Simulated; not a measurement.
# W(C6H5OMe)2 (C₁₄H₁₆O₂W): single points with varied inputs

How do the results and run time of W(C6H5OMe)2 (C₁₄H₁₆O₂W) respond when the settings are drawn wide?

The runs use an electronic-structure code, Gaussian basis; the settings change from run to run.

### Step 1. The geometry

The geometry comes from an earlier relaxation with PBE-D4/def2-SVP; it is a stationary point, not always the lowest conformer. W takes a core potential in def2 sets; no spin-orbit term is included.

33 atoms, charge 0, spin multiplicity 1.

Atoms are counted from 1 here; the program's logs count them from 0.

Bond lengths: W1–C2 2.348 Å, W1–C5 2.288 Å, W1–C6 2.282 Å, W1–C7 2.321 Å, W1–C8 2.285 Å, W1–C9 2.265 Å, W1–C18 2.347 Å, W1–C21 2.288 Å, W1–C22 2.282 Å, W1–C23 2.321 Å, W1–C24 2.285 Å, W1–C25 2.265 Å, C2–O3 1.366 Å, C2–C5 1.427 Å, C2–C9 1.436 Å, O3–C4 1.416 Å, C4–H10 1.107 Å, C4–H11 1.114 Å and more. Angles: C2–W1–C5 35.8°, C2–W1–C6 65.0°, C2–W1–C7 75.4°, C2–W1–C8 64.8°, C2–W1–C9 36.2°, C2–W1–C18 149.8°, C2–W1–C21 119.0°, C2–W1–C22 103.5°, C2–W1–C23 112.6°, C2–W1–C24 138.5°, C2–W1–C25 173.9°, C5–W1–C6 36.8°, C5–W1–C7 64.9°, C5–W1–C8 77.4°, C5–W1–C9 66.1°, C5–W1–C18 119.0°, C5–W1–C21 102.5°, C5–W1–C22 110.2° and more.

### Step 2. wB97M-V/def2-mTZVPP

Options: atoms shaken by 0.08 Å, density fitting with def2-universal-jkfit, a grid of angular degree 23.

Input file in.yaml:

```yaml
crystal:
  periodic: [false, false, false]
  atoms:
    - {symbol: W, position_ang: [0.259650, 0.091113, 0.001586]}
    - {symbol: C, position_ang: [-0.646793, 1.133278, 1.828463]}
    - {symbol: O, position_ang: [-1.447314, 2.106154, 2.070152]}
    - {symbol: C, position_ang: [-0.876810, 3.419546, 1.692588]}
    - {symbol: C, position_ang: [-1.300369, -0.159414, 1.824917]}
    - {symbol: C, position_ang: [-0.548861, -1.439579, 1.758107]}
    - {symbol: C, position_ang: [0.881658, -1.268347, 1.781451]}
    - {symbol: C, position_ang: [1.583432, 0.067921, 1.849540]}
    - {symbol: C, position_ang: [0.771429, 1.137548, 1.889799]}
    - {symbol: H, position_ang: [-1.701509, 4.274600, 1.676830]}
    - {symbol: H, position_ang: [-0.558430, 3.599153, 0.657261]}
    - {symbol: H, position_ang: [-0.176704, 3.789629, 2.624792]}
    - {symbol: H, position_ang: [-2.399668, -0.048646, 1.599217]}
    - {symbol: H, position_ang: [-1.053550, -2.149393, 1.642288]}
    - {symbol: H, position_ang: [1.484306, -2.149439, 1.688605]}
    - {symbol: H, position_ang: [2.628488, -0.045677, 1.896843]}
    - {symbol: H, position_ang: [1.242590, 2.048209, 1.836630]}
    - {symbol: C, position_ang: [-0.448152, -1.141519, -1.929752]}
    - {symbol: O, position_ang: [-0.792809, -2.598141, -2.014309]}
    - {symbol: C, position_ang: [0.054116, -3.573837, -1.703024]}
    - {symbol: C, position_ang: [-1.453088, -0.286320, -1.834406]}
    - {symbol: C, position_ang: [-0.874604, 1.194036, -1.683155]}
    - {symbol: C, position_ang: [0.433534, 1.533225, -1.782529]}
    - {symbol: C, position_ang: [1.559270, 0.529627, -1.814770]}
    - {symbol: C, position_ang: [0.965506, -0.865816, -1.726579]}
    - {symbol: H, position_ang: [-0.721274, -4.575049, -1.760965]}
    - {symbol: H, position_ang: [0.660711, -3.525328, -0.658161]}
    - {symbol: H, position_ang: [0.916327, -3.689426, -2.455316]}
    - {symbol: H, position_ang: [-2.322009, -0.469528, -1.682908]}
    - {symbol: H, position_ang: [-1.678580, 1.940090, -1.668844]}
    - {symbol: H, position_ang: [0.822598, 2.464309, -1.689812]}
    - {symbol: H, position_ang: [2.558365, 0.747087, -1.690032]}
    - {symbol: H, position_ang: [1.810014, -1.709989, -1.894468]}
basis:
  gaussian: {orbitals: def2-mTZVPP, fitting: {mean_field: def2-universal-jkfit}, final_grid: {core_spheres: 8, valence_spheres: 7, degree: 23}}
hamiltonian: {xc: {name: wB97M-V}}
scf: {omitted_lower_state_checks: [starts]}
output: {forces: true}
```

The run is started by

```bash
dft run in.yaml --threads 2 --pin off --events-out ev --progress --plain --max-ram 32768MiB --backend cuda --devices 0, --max-vram 18GiB
```

Standard output:

```text
Functional definition: wB97M-V
  name "wB97M-V"
  cite "Mardirossian & Head-Gordon, J. Chem. Phys. 144, 214110 (2016) doi:10.1063/1.4952647"
  cite "Becke, J. Chem. Phys. 107, 8554 (1997) doi:10.1063/1.475007"
  cite "Vydrov & Van Voorhis, J. Chem. Phys. 133, 244103 (2010) doi:10.1063/1.3521275"
  # Of w^i u^j: cxij and so on, Table III.
  parameter omega = 0.3/bohr
  parameter cx = 0.15
  parameter cx01 = 1.007
  parameter cx10 = 0.259
  parameter css00 = 0.443
  parameter css04 = -1.437
  parameter css10 = -4.535
  parameter css20 = -3.390
  parameter css43 = 4.278
  parameter cos00 = 1.000
  parameter cos10 = 1.358
  parameter cos20 = 2.924
  parameter cos21 = -8.812
  parameter cos60 = -1.390
  parameter cos61 = 9.142
  parameter b = 6.0
  parameter c = 0.01
  gx(w, u) = 1 - cx + cx01*u + cx10*w
  gss(w, u) = css00 + css04*u^4 + css10*w + css20*w^2 + css43*w^4*u^3
  gos(w, u) = cos00 + cos10*w + (cos20 + cos21*u)*w^2 + (cos60 + cos61*u)*w^6
  exchange = spin_sum(e_x_unif_sr(omega)*gx(b97_w, b97_u_x)) + cx*exact_x_sr(omega) + exact_x_lr(omega)
  correlation = spin_sum(e_c_pw_mod_same_spin*gss(b97_w, b97_u_same))
      + integral(e_c_pw_mod_opposite_spin*gos(b97_w_opposite, b97_u_opposite)) + vv10(b, c)
these checks for a lower state are left out or cut short: starts
1719 factors; integrals over basis functions are off by at most 8.7e-1 eV
1719 factors; integrals over basis functions are off by at most 1.4e-6 eV
mean field evaluation 1: about -20675.2405 eV, gradient 7.1e1 eV
mean field evaluation 2: about -20680.1805 eV, gradient 5.7e1 eV
mean field evaluation 4: about -20686.5398 eV, gradient 7.6e0 eV
mean field evaluation 8: about -20686.6890 eV, gradient 5.9e-1 eV
mean field evaluation 16: about -20686.6909 eV, gradient 5.0e-3 eV
mean field -20686.69092162 eV, -760.2218694269 hartree, gradient 6.3e-5 eV, S^2 0.000000; 0 other end points of the search recorded, 0 dependent functions left out
the calculation of the forces begins
reference -20686.69099682 eV, -760.2218721904 hartree; 65, 65 occupied and 365, 365 virtual orbitals, 1719 factors
Total energy: -20686.69099682 eV, -760.2218721904 hartree
Atom 0 at     0.259650     0.091113     0.001586 Å, force    -4.283835    -1.302890     0.216701 eV/Å
Atom 1 at    -0.646793     1.133278     1.828463 Å, force     1.202785    -5.576586     1.411478 eV/Å
Atom 2 at    -1.447314     2.106154     2.070152 Å, force    -0.984987     5.262620    -1.107325 eV/Å
Atom 3 at    -0.876810     3.419546     1.692588 Å, force    -1.414264     3.083904     2.990250 eV/Å
Atom 4 at    -1.300369    -0.159414     1.824917 Å, force     0.338083     0.490375    -1.625107 eV/Å
Atom 5 at    -0.548861    -1.439579     1.758107 Å, force     8.258415    14.809775     1.165917 eV/Å
Atom 6 at     0.881658    -1.268347     1.781451 Å, force    -0.217305     0.779919     0.247607 eV/Å
Atom 7 at     1.583432     0.067921     1.849540 Å, force    -1.523231    -6.586939    -0.353135 eV/Å
Atom 8 at     0.771429     1.137548     1.889799 Å, force    -1.355023     3.073826    -0.081010 eV/Å
Atom 9 at    -1.701509     4.274600     1.676830 Å, force     0.945567    -2.275948     0.649132 eV/Å
Atom 10 at    -0.558430     3.599153     0.657261 Å, force     0.866399    -1.241977     0.363779 eV/Å
Atom 11 at    -0.176704     3.789629     2.624792 Å, force    -1.220049    -1.044658    -2.835882 eV/Å
Atom 12 at    -2.399668    -0.048646     1.599217 Å, force     1.210847    -0.683247     0.584223 eV/Å
Atom 13 at    -1.053550    -2.149393     1.642288 Å, force    -6.900805   -11.410842    -1.745071 eV/Å
Atom 14 at     1.484306    -2.149439     1.688605 Å, force     0.347160    -0.307788     0.052774 eV/Å
Atom 15 at     2.628488    -0.045677     1.896843 Å, force     1.100990     0.713572     0.099193 eV/Å
Atom 16 at     1.242590     2.048209     1.836630 Å, force     0.941491     2.299966     0.294918 eV/Å
Atom 17 at    -0.448152    -1.141519    -1.929752 Å, force     3.091971    -5.450550     0.158907 eV/Å
Atom 18 at    -0.792809    -2.598141    -2.014309 Å, force    -1.909667     5.073197    -0.242066 eV/Å
Atom 19 at     0.054116    -3.573837    -1.703024 Å, force     2.059191    -4.464756     1.030305 eV/Å
Atom 20 at    -1.453088    -0.286320    -1.834406 Å, force    11.989603     7.167884    -0.273136 eV/Å
Atom 21 at    -0.874604     1.194036    -1.683155 Å, force    -3.926590    -2.380284    -0.092868 eV/Å
Atom 22 at     0.433534     1.533225    -1.782529 Å, force     4.182876    -3.489800    -0.503029 eV/Å
Atom 23 at     1.559270     0.529627    -1.814770 Å, force    -6.460343    -1.391627     0.462571 eV/Å
Atom 24 at     0.965506    -0.865816    -1.726579 Å, force     4.386943    -0.611296    -2.190150 eV/Å
Atom 25 at    -0.721274    -4.575049    -1.760965 Å, force     2.729754     2.432970     0.392986 eV/Å
Atom 26 at     0.660711    -3.525328    -0.658161 Å, force    -1.857580     0.091413    -1.856927 eV/Å
Atom 27 at     0.916327    -3.689426    -2.455316 Å, force    -1.259397    -0.126384     0.682687 eV/Å
Atom 28 at    -2.322009    -0.469528    -1.682908 Å, force   -10.705632    -2.241819     1.494007 eV/Å
Atom 29 at    -1.678580     1.940090    -1.668844 Å, force     0.563975    -0.103294     0.232638 eV/Å
Atom 30 at     0.822598     2.464309    -1.689812 Å, force     0.328774     3.180760     0.143901 eV/Å
Atom 31 at     2.558365     0.747087    -1.690032 Å, force     1.951486     0.501433    -0.228039 eV/Å
Atom 32 at     1.810014    -1.709989    -1.894468 Å, force    -2.477604     1.729071     0.459769 eV/Å
Dipole moment:     0.093989     0.439820     0.217117 e Å
Checks for a lower state left out: starts
```

Wall time 8.5 s (1 × H100 (card shared with other runs) with 2 threads of AMD EPYC 7R13, shared host).

Largest force 16.997 eV/Å, dipole 2.40 D.

### Step 3. RPBE/def2-SVP

Set apart from the defaults: multiplicity 3, a grid of angular degree 23, finite nuclei, D3(BJ) with three-body dispersion.

Input file in.yaml:

```yaml
crystal:
  periodic: [false, false, false]
  atoms:
    - {symbol: W, position_ang: [0.123651, 0.017421, 0.000093]}
    - {symbol: C, position_ang: [-0.653653, 1.127066, 1.917221]}
    - {symbol: O, position_ang: [-1.475940, 2.212240, 2.023830]}
    - {symbol: C, position_ang: [-0.942189, 3.482498, 1.696992]}
    - {symbol: C, position_ang: [-1.303987, -0.135922, 1.781200]}
    - {symbol: C, position_ang: [-0.528252, -1.348205, 1.707694]}
    - {symbol: C, position_ang: [0.896636, -1.265587, 1.772825]}
    - {symbol: C, position_ang: [1.551662, -0.001971, 1.783864]}
    - {symbol: C, position_ang: [0.775725, 1.217064, 1.806887]}
    - {symbol: H, position_ang: [-1.789867, 4.194009, 1.708887]}
    - {symbol: H, position_ang: [-0.482882, 3.473068, 0.681812]}
    - {symbol: H, position_ang: [-0.182752, 3.824741, 2.436148]}
    - {symbol: H, position_ang: [-2.403553, -0.161979, 1.769325]}
    - {symbol: H, position_ang: [-1.032400, -2.325300, 1.665110]}
    - {symbol: H, position_ang: [1.498441, -2.184906, 1.696200]}
    - {symbol: H, position_ang: [2.651309, 0.052974, 1.771760]}
    - {symbol: H, position_ang: [1.291116, 2.186010, 1.868244]}
    - {symbol: C, position_ang: [-0.310845, -1.262449, -1.919224]}
    - {symbol: O, position_ang: [-0.802309, -2.531995, -2.028246]}
    - {symbol: C, position_ang: [0.058977, -3.606388, -1.697928]}
    - {symbol: C, position_ang: [-1.284175, -0.227271, -1.786601]}
    - {symbol: C, position_ang: [-0.872354, 1.151665, -1.710901]}
    - {symbol: C, position_ang: [0.520488, 1.464425, -1.770513]}
    - {symbol: C, position_ang: [1.498029, 0.429896, -1.778240]}
    - {symbol: C, position_ang: [1.087667, -0.955611, -1.803353]}
    - {symbol: H, position_ang: [-0.560089, -4.523709, -1.712710]}
    - {symbol: H, position_ang: [0.493559, -3.471150, -0.680826]}
    - {symbol: H, position_ang: [0.886487, -3.726268, -2.433504]}
    - {symbol: H, position_ang: [-2.348479, -0.504887, -1.778936]}
    - {symbol: H, position_ang: [-1.626106, 1.952245, -1.670899]}
    - {symbol: H, position_ang: [0.845723, 2.513842, -1.692219]}
    - {symbol: H, position_ang: [2.570279, 0.679704, -1.761901]}
    - {symbol: H, position_ang: [1.850072, -1.745260, -1.862101]}
basis:
  gaussian: {orbitals: def2-SVP, final_grid: {core_spheres: 8, valence_spheres: 7, degree: 23}, nuclear_model: gaussian}
magnetization: {spin_polarized: true, initial_magnetization: 2}
hamiltonian: {xc: {name: RPBE}, dispersion: d3bjatm}
scf: {omitted_lower_state_checks: [starts]}
output: {forces: true}
```

The command is unchanged.

Standard output:

```text
Functional definition: RPBE
  name "RPBE"
  cite "Hammer, Hansen & Nørskov, Phys. Rev. B 59, 7413 (1999) doi:10.1103/PhysRevB.59.7413"
  cite "Perdew, Burke & Ernzerhof, Phys. Rev. Lett. 77, 3865 (1996) doi:10.1103/PhysRevLett.77.3865"
  parameter kappa = 0.804
  parameter beta = 0.06672455060314922
  exchange = rpbe_x(kappa = kappa, mu = beta*pi^2/3)
  correlation = pbe_c(beta = beta)
these checks for a lower state are left out or cut short: starts
3733 factors; their error is unknown
mean field evaluation 1: about -20657.5875 eV, gradient 7.3e1 eV
mean field evaluation 2: about -20569.4970 eV, gradient 1.5e2 eV
mean field evaluation 4: about -20684.5552 eV, gradient 1.7e1 eV
mean field evaluation 8: about -20685.8255 eV, gradient 2.7e0 eV
mean field evaluation 16: about -20685.6449 eV, gradient 1.2e-1 eV
mean field evaluation 32: about -20685.6450 eV, gradient 3.5e-5 eV
mean field -20685.64497085 eV, -760.1834314448 hartree, gradient 6.3e-6 eV, S^2 2.005304; 0 other end points of the search recorded, 0 dependent functions left out
the calculation of the forces begins
reference -20685.64505646 eV, -760.1834345913 hartree; 66, 64 occupied and 270, 272 virtual orbitals, 3733 factors
Total energy: -20691.93032339 eV, -760.4144138904 hartree
Atom 0 at     0.123651     0.017421     0.000093 Å, force     0.387298     0.053997    -0.000343 eV/Å
Atom 1 at    -0.653653     1.127066     1.917221 Å, force     1.033247     0.976985     0.009249 eV/Å
Atom 2 at    -1.475940     2.212240     2.023830 Å, force    -0.327687     0.051509    -0.006943 eV/Å
Atom 3 at    -0.942189     3.482498     1.696992 Å, force     0.067484     0.061489    -0.067470 eV/Å
Atom 4 at    -1.303987    -0.135922     1.781200 Å, force    -0.941142    -0.696264    -0.080351 eV/Å
Atom 5 at    -0.528252    -1.348205     1.707694 Å, force     0.458458    -0.155693     0.268959 eV/Å
Atom 6 at     0.896636    -1.265587     1.772825 Å, force    -0.572791    -1.163665    -0.220425 eV/Å
Atom 7 at     1.551662    -0.001971     1.783864 Å, force     0.953151     0.665227    -0.101181 eV/Å
Atom 8 at     0.775725     1.217064     1.806887 Å, force    -0.750581     0.350011     0.436779 eV/Å
Atom 9 at    -1.789867     4.194009     1.708887 Å, force    -0.000874    -0.011584     0.007276 eV/Å
Atom 10 at    -0.482882     3.473068     0.681812 Å, force     0.000988    -0.010628     0.039101 eV/Å
Atom 11 at    -0.182752     3.824741     2.436148 Å, force     0.020758    -0.027369    -0.007676 eV/Å
Atom 12 at    -2.403553    -0.161979     1.769325 Å, force     0.172124     0.011139    -0.095049 eV/Å
Atom 13 at    -1.032400    -2.325300     1.665110 Å, force     0.062444     0.125498    -0.113024 eV/Å
Atom 14 at     1.498441    -2.184906     1.696200 Å, force    -0.095632     0.099124    -0.037008 eV/Å
Atom 15 at     2.651309     0.052974     1.771760 Å, force    -0.189841     0.010753    -0.113480 eV/Å
Atom 16 at     1.291116     2.186010     1.868244 Å, force    -0.109290    -0.128968    -0.123913 eV/Å
Atom 17 at    -0.310845    -1.262449    -1.919224 Å, force     1.262753    -0.655787    -0.004328 eV/Å
Atom 18 at    -0.802309    -2.531995    -2.028246 Å, force    -0.300933    -0.140026     0.005660 eV/Å
Atom 19 at     0.058977    -3.606388    -1.697928 Å, force     0.081495    -0.040329     0.068124 eV/Å
Atom 20 at    -1.284175    -0.227271    -1.786601 Å, force    -1.097181     0.413295     0.076700 eV/Å
Atom 21 at    -0.872354     1.151665    -1.710901 Å, force     0.397997     0.273250    -0.267441 eV/Å
Atom 22 at     0.520488     1.464425    -1.770513 Å, force    -0.872046     0.962839     0.217697 eV/Å
Atom 23 at     1.498029     0.429896    -1.778240 Å, force     1.099453    -0.380425     0.105463 eV/Å
Atom 24 at     1.087667    -0.955611    -1.803353 Å, force    -0.622398    -0.540792    -0.439694 eV/Å
Atom 25 at    -0.560089    -4.523709    -1.712710 Å, force    -0.004095     0.010770    -0.007306 eV/Å
Atom 26 at     0.493559    -3.471150    -0.680826 Å, force    -0.001809     0.010564    -0.039097 eV/Å
Atom 27 at     0.886487    -3.726268    -2.433504 Å, force     0.012490     0.031912     0.007455 eV/Å
Atom 28 at    -2.348479    -0.504887    -1.778936 Å, force     0.168180     0.036812     0.095753 eV/Å
Atom 29 at    -1.626106     1.952245    -1.670899 Å, force     0.093832    -0.103306     0.113364 eV/Å
Atom 30 at     0.845723     2.513842    -1.692219 Å, force    -0.064775    -0.121635     0.036817 eV/Å
Atom 31 at     2.570279     0.679704    -1.761901 Å, force    -0.179995    -0.062610     0.112823 eV/Å
Atom 32 at     1.850072    -1.745260    -1.862101 Å, force    -0.141084     0.093905     0.123507 eV/Å
Dipole moment:     0.277710     0.039082     0.000823 e Å
Checks for a lower state left out: starts
```

It took 9.5 s on 1 × H100 (card shared with other runs) with 2 threads of AMD EPYC 7R13, shared host.

Largest force 1.423 eV/Å, dipole 1.35 D, ⟨S²⟩ 2.005.

### Step 4. rPW86-PBE/def2-mTZVP

Options: atoms shaken by 0.03 Å, D3(BJ) dispersion, the search for lower states set to light.

Input file in.yaml:

```yaml
crystal:
  periodic: [false, false, false]
  atoms:
    - {symbol: W, position_ang: [0.053624, 0.019820, 0.019593]}
    - {symbol: C, position_ang: [-0.666437, 1.148696, 1.929251]}
    - {symbol: O, position_ang: [-1.494371, 2.154241, 2.063051]}
    - {symbol: C, position_ang: [-0.949996, 3.438213, 1.722667]}
    - {symbol: C, position_ang: [-1.291863, -0.148779, 1.788058]}
    - {symbol: C, position_ang: [-0.535088, -1.371531, 1.656489]}
    - {symbol: C, position_ang: [0.903309, -1.286177, 1.763485]}
    - {symbol: C, position_ang: [1.530108, -0.027101, 1.803548]}
    - {symbol: C, position_ang: [0.826693, 1.237127, 1.802160]}
    - {symbol: H, position_ang: [-1.739676, 4.158194, 1.734075]}
    - {symbol: H, position_ang: [-0.496916, 3.478279, 0.682343]}
    - {symbol: H, position_ang: [-0.189775, 3.817636, 2.440163]}
    - {symbol: H, position_ang: [-2.470149, -0.176281, 1.764665]}
    - {symbol: H, position_ang: [-0.987624, -2.360754, 1.649679]}
    - {symbol: H, position_ang: [1.482905, -2.162869, 1.698483]}
    - {symbol: H, position_ang: [2.636461, 0.083072, 1.758121]}
    - {symbol: H, position_ang: [1.291952, 2.236702, 1.856984]}
    - {symbol: C, position_ang: [-0.276198, -1.296273, -1.897486]}
    - {symbol: O, position_ang: [-0.780448, -2.507843, -2.086255]}
    - {symbol: C, position_ang: [0.084955, -3.588092, -1.695393]}
    - {symbol: C, position_ang: [-1.248125, -0.269798, -1.785997]}
    - {symbol: C, position_ang: [-0.929679, 1.161243, -1.724945]}
    - {symbol: C, position_ang: [0.551049, 1.452450, -1.752385]}
    - {symbol: C, position_ang: [1.479261, 0.415180, -1.798457]}
    - {symbol: C, position_ang: [1.103513, -0.956303, -1.770430]}
    - {symbol: H, position_ang: [-0.594086, -4.506930, -1.698012]}
    - {symbol: H, position_ang: [0.490628, -3.492510, -0.661611]}
    - {symbol: H, position_ang: [0.914316, -3.723101, -2.480858]}
    - {symbol: H, position_ang: [-2.322182, -0.520263, -1.800096]}
    - {symbol: H, position_ang: [-1.580904, 1.947224, -1.669970]}
    - {symbol: H, position_ang: [0.857914, 2.491894, -1.691289]}
    - {symbol: H, position_ang: [2.611821, 0.731471, -1.781882]}
    - {symbol: H, position_ang: [1.906368, -1.698458, -1.875161]}
basis:
  gaussian: {orbitals: def2-mTZVP}
hamiltonian: {xc: {name: rPW86-PBE}, dispersion: d3bj}
scf: {lower_state_search: light}
```

The command is unchanged.

Standard output:

```text
Functional definition: rPW86-PBE
  name "rPW86-PBE"
  cite "Murray, Lee & Langreth, J. Chem. Theory Comput. 5, 2754 (2009) doi:10.1021/ct900365q"
  cite "Perdew, Burke & Ernzerhof, Phys. Rev. Lett. 77, 3865 (1996) doi:10.1103/PhysRevLett.77.3865"
  parent pbe
  exchange = rpw86_x
  correlation = pbe_c
3926 factors; their error is unknown
mean field evaluation 1: about -20697.9112 eV, gradient 1.4e2 eV
mean field evaluation 2: about -20530.5833 eV, gradient 3.0e2 eV
mean field evaluation 4: about -20730.4722 eV, gradient 8.8e1 eV
mean field evaluation 8: about -20747.2042 eV, gradient 4.3e0 eV
mean field evaluation 16: about -20747.0750 eV, gradient 3.1e-1 eV
mean field -20747.07527810 eV, -762.4409535973 hartree, gradient 5.5e-5 eV, S^2 0.000000; 0 other end points of the search recorded, 0 dependent functions left out
reference -20747.07546048 eV, -762.4409602998 hartree; 65, 65 occupied and 333, 333 virtual orbitals, 3926 factors
Total energy: -20748.31119474 eV, -762.4863726963 hartree
```

Run time: 8 s. Hardware: 1 × H100 (card shared with other runs) with 2 threads of AMD EPYC 7R13, shared host; peak host memory 1.2 GiB.

(Part 1 of 2 ends here.)
